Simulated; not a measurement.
# C2H3BClFO: trial inputs and their diagnosis

Aim: try 3 inputs for C2H3BClFO as typed, read how each ends, and find what has to change.

Computed with an electronic-structure code, Gaussian basis. Level: the settings change from run to run.

**1. The relaxed structure**

The structure was relaxed beforehand with PBE0-D4 in a triple-zeta def2 set.

SMILES `C=COB(F)Cl`, 9 atoms, charge 0, spin multiplicity 1.

Atoms are counted from 1 here; the program's logs count them from 0.

Bond lengths: C1–C2 1.320 Å, C1–H7 1.081 Å, C1–H8 1.082 Å, C2–O3 1.371 Å, C2–H9 1.084 Å, O3–B4 1.346 Å, B4–F5 1.320 Å, B4–Cl6 1.750 Å. Angles: C2–C1–H7 118.9°, C2–C1–H8 122.8°, H7–C1–H8 118.3°, C1–C2–O3 125.8°, C1–C2–H9 123.1°, O3–C2–H9 111.0°, C2–O3–B4 126.4°, O3–B4–F5 122.8°, O3–B4–Cl6 118.4°, F5–B4–Cl6 118.7°.

**2. Attempt 1**

in.yaml reads:

```yaml
crystal:
  periodic: [true, true, true]
  atoms:
    - {symbol: C, position_ang: [0.537952, -1.402719, -0.012783]}
    - {symbol: C, position_ang: [0.172586, -0.478131, 0.855858]}
    - {symbol: O, position_ang: [-0.610501, 0.614063, 0.583185]}
    - {symbol: B, position_ang: [-0.534388, 1.399481, -0.506650]}
    - {symbol: F, position_ang: [0.379011, 1.234489, -1.445431]}
    - {symbol: Cl, position_ang: [-1.683192, 2.708640, -0.672100]}
    - {symbol: H, position_ang: [1.131686, -2.238036, 0.332297]}
    - {symbol: H, position_ang: [0.268888, -1.362267, -1.060018]}
    - {symbol: H, position_ang: [0.426359, -0.521819, 1.908442]}
basis:
  gaussian: {orbitals: pcseg-2}
hamiltonian: {xc: {name: PBE0-DH}}
output: {forces: true}
```

Run with:

```bash
> dft run in.yaml --threads 4 --pin off --events-out ev --progress --plain --max-ram 10444MiB
```

The program printed:

```text
Error: YAML parse error: error: line 2 column 3: crystal: missing field `lattice` (a structure is typed as `lattice` and `atoms`, a molecule's as `atoms` in Å alone, or read from a run's directory, `checkpoint`)
 --> <input>:2:3
  |
1 | crystal:
2 |   periodic: [true, true, true]
  |   ^ crystal: missing field `lattice` (a structure is typed as `lattice` and `atoms`, a molecule's as `atoms` in Å alone, or read from a run's directory, `checkpoint`)
3 |   atoms:
4 |     - {symbol: C, position_ang: [0.537952, -1.402719, -0.012783]}
  |
```

Wall time 0.05 s (4 threads of Arm Neoverse V1, shared host).

What is wrong: Refused before any calculation. The molecule is marked periodic without a cell. Cure: set periodic to false, or give a lattice.

**3. Attempt 2**

in.yaml reads:

```yaml
crystal:
  periodic: [false, false, false]
  atoms:
    - {symbol: C, position_ang: [0.537952, -1.402719, -0.012783]}
    - {symbol: C, position_ang: [0.172586, -0.478131, 0.855858]}
    - {symbol: O, position_ang: [-0.610501, 0.614063, 0.583185]}
    - {symbol: B, position_ang: [-0.534388, 1.399481, -0.506650]}
    - {symbol: F, position_ang: [0.379011, 1.234489, -1.445431]}
    - {symbol: Cl, position_ang: [-1.683192, 2.708640, -0.672100]}
    - {symbol: H, position_ang: [1.131686, -2.238036, 0.332297]}
    - {symbol: H, position_ang: [0.268888, -1.362267, -1.060018]}
    - {symbol: H, position_ang: [0.426359, -0.521819, 1.908442]}
basis:
  gaussian: {orbitals: def2-SVPD}
hamiltonian: {xc: {name: HF}}
correlation: {method: mp2, frozen_orbitals: {C: 9}}
output: {forces: true}
```

Launched as before.

The program printed:

```text
Functional definition: HF
  name "HF"
  cite "Fock, Z. Phys. 61, 126 (1930) doi:10.1007/BF01340294"
  parent pbe
  exchange = exact_x
  correlation = 0
Error: "frozen_orbitals" has no count for O
```

Run time: 0.05 s. Hardware: 4 threads of Arm Neoverse V1, shared host.

Diagnosis: Refused before any calculation. Frozen orbitals are typed for one element alone, and the program wants a count for each. Cure: leave frozen_orbitals out, or give every element a count that its core really has.

**4. Attempt 3**

in.yaml reads:

```yaml
crystal:
  periodic: [false, false, false]
  atoms:
    - {symbol: C, position_ang: [0.537952, -1.402719, -0.012783]}
    - {symbol: C, position_ang: [0.172586, -0.478131, 0.855858]}
    - {symbol: O, position_ang: [-0.610501, 0.614063, 0.583185]}
    - {symbol: B, position_ang: [-0.534388, 1.399481, -0.506650]}
    - {symbol: F, position_ang: [0.379011, 1.234489, -1.445431]}
    - {symbol: Cl, position_ang: [-1.683192, 2.708640, -0.672100]}
    - {symbol: H, position_ang: [1.131686, -2.238036, 0.332297]}
    - {symbol: H, position_ang: [0.268888, -1.362267, -1.060018]}
    - {symbol: H, position_ang: [0.426359, -0.521819, 1.908442]}
basis:
  gaussian: {orbitals: pcseg-2}
magnetization: {spin_polarized: true, initial_magnetization: 1}
hamiltonian: {xc: {name: HF}}
accuracy: high
scf: {lower_state_search: full}
output: {forces: true}
```

Launched as before.

The program printed:

```text
Error: a molecule whose nuclei and cores have a total charge of 54 cannot have a net charge of 0 together with 1 unpaired electrons
```

Run time: 0.05 s. Hardware: 4 threads of Arm Neoverse V1, shared host.

What is wrong: The program refused the input. The number of unpaired electrons doesn't fit the electron count. To mend it, make charge and initial_magnetization agree: an even electron count takes an even number of unpaired electrons.

**5. Summary**

| attempt | level | ended | cause | time |
| --- | --- | --- | --- | --- |
| 1 | PBE0-DH/pcseg-2 | refused | the molecule is marked periodic without a cell | 0.05 s |
| 2 | MP2/def2-SVPD | refused | frozen orbitals are typed for one element alone, and the program wants a count for each | 0.05 s |
| 3 | HF/pcseg-2 | refused | the number of unpaired electrons doesn't fit the electron count | 0.05 s |

In words: 3 refused. A refusal costs next to no computing time.
